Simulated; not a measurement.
# HgTe: stress in a strained cell

Aim: deform HgTe (equal xx and yy strain of -1 %) and compute stress, forces and field gradients with LAPW, PAW and all-electron datasets made for the crystal.

Program: an electronic-structure code. Level of theory: DFT PBE, scalar-relativistic. These are calculated values, not measurements.

**1. Starting point**

The structure is cubic, space group Fm-3m (No. 225). The conventional cell has a = 5.843 Å, b = 5.843 Å, c = 5.843 Å, α = 90.00°, β = 90.00°, γ = 90.00°. Hg (site symmetry m-3m) is surrounded by 6 Te at 2.92 Å. Te (site symmetry m-3m) has 6 Hg at 2.92 Å as nearest neighbours.

Coordinates:

```
CELL_PARAMETERS angstrom
0.00000 2.92150 2.92150
2.92150 0.00000 2.92150
2.92150 2.92150 0.00000
ATOMIC_POSITIONS crystal
Hg 0.00000 0.00000 0.00000
Te 0.50000 0.50000 0.50000
```

Atoms are numbered in the order of the input: Hg1, Te2.

**2. The deformed structure**

Space group Fm-3m before, I4/mmm after.

**3. Full-potential LAPW**

input.yaml reads:

```yaml
crystal:
  lattice:
    - [0.0, 2.892285, 2.9215]
    - [2.892285, 0.0, 2.9215]
    - [2.892285, 2.892285, 0.0]
  atoms:
    - { symbol: Hg, position: [0.0, 0.0, 0.0] }
    - { symbol: Te, position: [0.5, 0.5, 0.5] }
kpoints:
  mp_grid: { grid: [10, 10, 10] }
  band_path:
    path:
      - [0.0, 0.0, 0.0]
      - [0.0, 0.5, 0.5]
      - [0.25, 0.75, 0.5]
      - [0.0, 0.5, 0.0]
      - [0.0, 0.0, 0.0]
      - [0.5, 0.5, 0.0]
      - [0.3725125, 0.6274875, 0.0]
      - [-0.3725125, 0.3725125, 0.0]
      - [0.0, 0.0, 0.0]
    npoints: 5
scf:
  occupations: { method: fermi_dirac, width: 0.08 }
hamiltonian:
  xc: pbe
  pseudopotentials: { kind: all_electron, lapw: { basis_error: 0.001 } }
output:
  forces: true
  stress: true
  eigenvalues: true
```

Run with:

```sh
dft run input.yaml --threads 1 --pin off --max-ram 3072MiB --backend cpu --events-out ev --progress --plain --runs-dir out
```

The log of the run (excerpt; [...] marks lines left out):

```text
LAPW: plane waves up to 7.908 Å⁻¹, error target 1.0e-3 eV per atom; small_component_spin mean_spin; Te in spheres of 1.423 Å, 24 of its electrons in bands, Dirac shells []; Hg in spheres of 1.469 Å, 34 of its electrons in bands, Dirac shells []
[...]
Pseudopotentials: kind: all_electron
Pseudopotential: Hg, LAPW, valence charge 34, Koelling and Harmon's equation, gaussian nucleus
Pseudopotential: Te, LAPW, valence charge 24, Koelling and Harmon's equation, gaussian nucleus
Functional definition: PBE
[...]
Crystal: 2 atoms, lattice volume = 48.879 Å³
Basis set: ecut = 238.25420390891253 eV, 411 PW (Γ), exchange–correlation at level 2
Bands: 35, of which v1, the nominal top of the filled ones, is band 29 counted from 1 (28 counted from 0)
Symmetry: 16 space group operations
Space group: I4/mmm (ITA 139), of the structure as read, at distance tolerance 3.7e-5 Å
k-points: 102 of 1000
[...]
SCF iter   1: F=—  HF=-718714.204552 eV  |F-HF|=—  |Δ(HF+E_count)|=         —  Δρ=1.90e-2  dr2=3.17e-1  ethr=5.46e-4  ⟨swp⟩=2.6  Hψ=22166  notcnv=0
[...]
SCF iter  10: F=-718713.985626 eV  HF=-718713.985626 eV  |F-HF|=6.87e-9  |Δ(HF+E_count)|=   5.91e-8  Δρ=4.58e-6  dr2=1.64e-8  ethr=2.00e-10  ⟨swp⟩=3.0  Hψ=10680  notcnv=0
[...]
NSCF: frozen V_eff on 41 k-points
SCF converged after 10 iterations
Free energy (F): -718713.985626 eV
[...]
E sigma→0 (E₀):  -718713.979437 eV
Entropy (-TS):   -0.012378 eV (-6.189 meV/atom)
Fermi energy:    16.899003 eV
[...]
--- Forces (eV/Å), atoms counted from 1 ---
  atom   1  Hg    -0.00000000     0.00000000     0.00000000
  atom   2  Te    -0.00000000     0.00000000    -0.00000000
[...]
--- Stress (GPa, compression-positive) ---
       12.958530       0.000000       0.000000
        0.000000      12.958530       0.000000
        0.000000       0.000000      11.372857
  P = ⅓ Tr σ = 12.4300 GPa (124.300 kbar)
--- Band table (eV; the first three rows and the last of 102) ---
[...]
```

Run time: 38 s. Hardware: 1 thread of Intel Xeon Platinum 8488C (Sapphire Rapids), shared host; peak memory 0.58 GiB.

Read from it: pressure 12.43 GPa; no gap.

**4. Frozen-core PAW**

input.yaml reads:

```yaml
crystal:
  lattice:
    - [0.0, 2.892285, 2.9215]
    - [2.892285, 0.0, 2.9215]
    - [2.892285, 2.892285, 0.0]
  atoms:
    - { symbol: Hg, position: [0.0, 0.0, 0.0] }
    - { symbol: Te, position: [0.5, 0.5, 0.5] }
kpoints:
  mp_grid: { grid: [10, 10, 10] }
scf:
  occupations: { method: fermi_dirac, width: 0.08 }
hamiltonian:
  xc: pbe
  pseudopotentials: { kind: paw }
output:
  forces: true
  stress: true
  eigenvalues: true
  efg: { contact_densities: true }
```

Run with:

```sh
dft run input.yaml --threads 1 --pin off --max-ram 3072MiB --backend cpu --events-out ev --progress --plain --runs-dir out
```

The log of the run (excerpt; [...] marks lines left out):

```text
Te, Hg: output.efg is read without spin–orbit coupling, which moves field gradients at and beside such atoms by some per cent and up to a factor of two; PAW files take it under magnetization.noncollinear and magnetization.spin_orbit
[...]
Pseudopotentials: kind: paw
Pseudopotential: Hg, paw, valence charge 20, recommended cutoff 420 eV (normal)
Pseudopotential: Te, paw, valence charge 16, recommended cutoff 420 eV (normal)
[... 1 set-up line as earlier in the session ...]
[...]
Crystal: 2 atoms, lattice volume = 48.879 Å³
Basis set: ecut = 420 eV, 941 PW (Γ), exchange–correlation on 60×60×60 points (8 copies of the dense FFT grid, shifted against one another)
Bands: 22, of which v1, the nominal top of the filled ones, is band 18 counted from 1 (17 counted from 0)
[... 2 set-up lines as earlier in the session ...]
k-points: 102 of 1000
[...]
Free energy (F): -20793.176924 eV
[...]
E sigma→0 (E₀):  -20793.170734 eV
Entropy (-TS):   -0.012380 eV (-6.190 meV/atom)
Fermi energy:    13.994193 eV
[...]
--- Forces (eV/Å), atoms counted from 1 ---
  atom   1  Hg     0.00000000     0.00000000     0.00000000
  atom   2  Te     0.00000000     0.00000000    -0.00000000
[...]
--- Stress (GPa, compression-positive) ---
       12.961619       0.000000       0.000000
        0.000000      12.961619       0.000000
        0.000000       0.000000      11.374189
  P = ⅓ Tr σ = 12.4325 GPa (124.325 kbar)
--- PAW observables at the nuclei: V_zz in 10²¹ V/m², potentials from the cell's mean, atoms counted from 1 ---
  atom   1  Hg V_zz =    +1.489168   η = 0.0000   by run symmetry: allowed
            electrostatic potential = -16794.428415 V   contact ρ = 14129388.483155 e/Å³
  atom   2  Te V_zz =    -1.473509   η = 0.0000   by run symmetry: allowed
            electrostatic potential = -8653.620766 V   contact ρ = 1468755.925029 e/Å³
--- Band table (eV; the first three rows and the last of 102) ---
[... band rows left out ...]
[...]
```

It took 6.1 s on 1 thread of Intel Xeon Platinum 8488C (Sapphire Rapids), shared host; peak memory 0.51 GiB.

Result: pressure 12.43 GPa; no gap; Vzz Hg1 1.49 (η = 0.00), Te2 -1.47 (η = 0.00) (10²¹ V/m²).

**5. All-electron PAW on datasets made for the crystal**

input.yaml: that of step 4 with these lines changed.

```diff
@@ -14,3 +14,3 @@
   xc: pbe
-  pseudopotentials: { kind: paw }
+  pseudopotentials: { kind: all_electron, datasets: crystal }
 output:
```

Run with:

```sh
dft run input.yaml --threads 1 --pin off --max-ram 3072MiB --backend cpu --events-out ev --progress --plain --runs-dir out
```

The log of the run (excerpt; [...] marks lines left out):

```text
[...]
Te, Hg: output.efg is read without spin–orbit coupling, which moves field gradients at and beside such atoms by some per cent and up to a factor of two; PAW files take it under magnetization.noncollinear and magnetization.spin_orbit
[...]
[... 1 set-up line as earlier in the session ...]
Pseudopotential: Hg, paw, valence charge 20, recommended cutoff 260 eV (normal), Koelling and Harmon's equation, gaussian nucleus
Pseudopotential: Te, paw, valence charge 16, recommended cutoff 260 eV (normal), Koelling and Harmon's equation, gaussian nucleus
[... 1 set-up line as earlier in the session ...]
[...]
Crystal: 2 atoms, lattice volume = 48.879 Å³
Basis set: ecut = 260 eV, 459 PW (Γ), exchange–correlation on 48×48×48 points (8 copies of the dense FFT grid, shifted against one another)
Bands: 13, of which v1, the nominal top of the filled ones, is band 9 counted from 1 (8 counted from 0)
[... 1 set-up line as earlier in the session ...]
[...]
  atom   1  Hg    -0.00000000     0.00000000     0.00000000
  atom   2  Te     0.00000000     0.00000000    -0.00000000
[...]
--- Stress (GPa, compression-positive) ---
       12.958876       0.000000       0.000000
        0.000000      12.958876      -0.000000
        0.000000       0.000000      11.372961
  P = ⅓ Tr σ = 12.4302 GPa (124.302 kbar)
  It holds what live shells' own plane waves past their cutoff add
--- PAW observables at the nuclei: V_zz in 10²¹ V/m², potentials from the cell's mean, atoms counted from 1 ---
  atom   1  Hg V_zz =    +1.463640   η = 0.0000   by run symmetry: allowed
            electrostatic potential = -16794.332262 V   contact ρ = 14120667.501942 e/Å³
  atom   2  Te V_zz =    -1.434278   η = 0.0000   by run symmetry: allowed
            electrostatic potential = -8653.573407 V   contact ρ = 1468597.146986 e/Å³
--- Band table (eV; the first three rows and the last of 102) ---
  k-point 0: bands = ["3.6953", "9.5518", "9.5689", "9.6015", "9.6301", "9.6301", "15.9105", "15.9105", "15.9843", "16.6710", "24.6009"]
[...]
```

Wall time 15 s (1 thread of Intel Xeon Platinum 8488C (Sapphire Rapids), shared host); peak memory 0.61 GiB.

Result: pressure 12.43 GPa; no gap; Vzz Hg1 1.46 (η = 0.00), Te2 -1.43 (η = 0.00) (10²¹ V/m²).

**6. Stress and forces compared**

Stress (GPa, compression positive):

```
          method     xx     yy     zz    yz    xz    xy
            LAPW  12.96  12.96  11.37  0.00  0.00  0.00
             PAW  12.96  12.96  11.37  0.00  0.00  0.00
crystal datasets  12.96  12.96  11.37  0.00  0.00  0.00
```

| method | pressure (GPa) | Vzz Hg1 (10²¹ V/m²) | Vzz Te2 (10²¹ V/m²) | SCF cycles, all passes |
| --- | --- | --- | --- | --- |
| LAPW | 12.43 | – | – | 10 |
| PAW | 12.43 | 1.49 | -1.47 | 6 |
| crystal datasets | 12.43 | 1.46 | -1.43 | 10 |

**7. What came out**

```
                                 quantity                                              value
                                 pressure  LAPW 12.43, PAW 12.43, crystal datasets 12.43 GPa
largest shear or deviatoric stress (LAPW)                                           1.06 GPa
```

In words: The largest part of the stress beyond the pressure is 1.06 GPa in size, in the zz component; the atoms are carried along and not relaxed. No run of the undeformed cell stands beside it, so the pressure holds what the given cell had before the change. PAW: stress within 0.01 GPa of LAPW. Crystal datasets: stress within 0.01 GPa of LAPW. Spin-orbit coupling is left out, though the cell holds Hg; in elements this heavy it can shift bands and gaps by tenths of an eV.
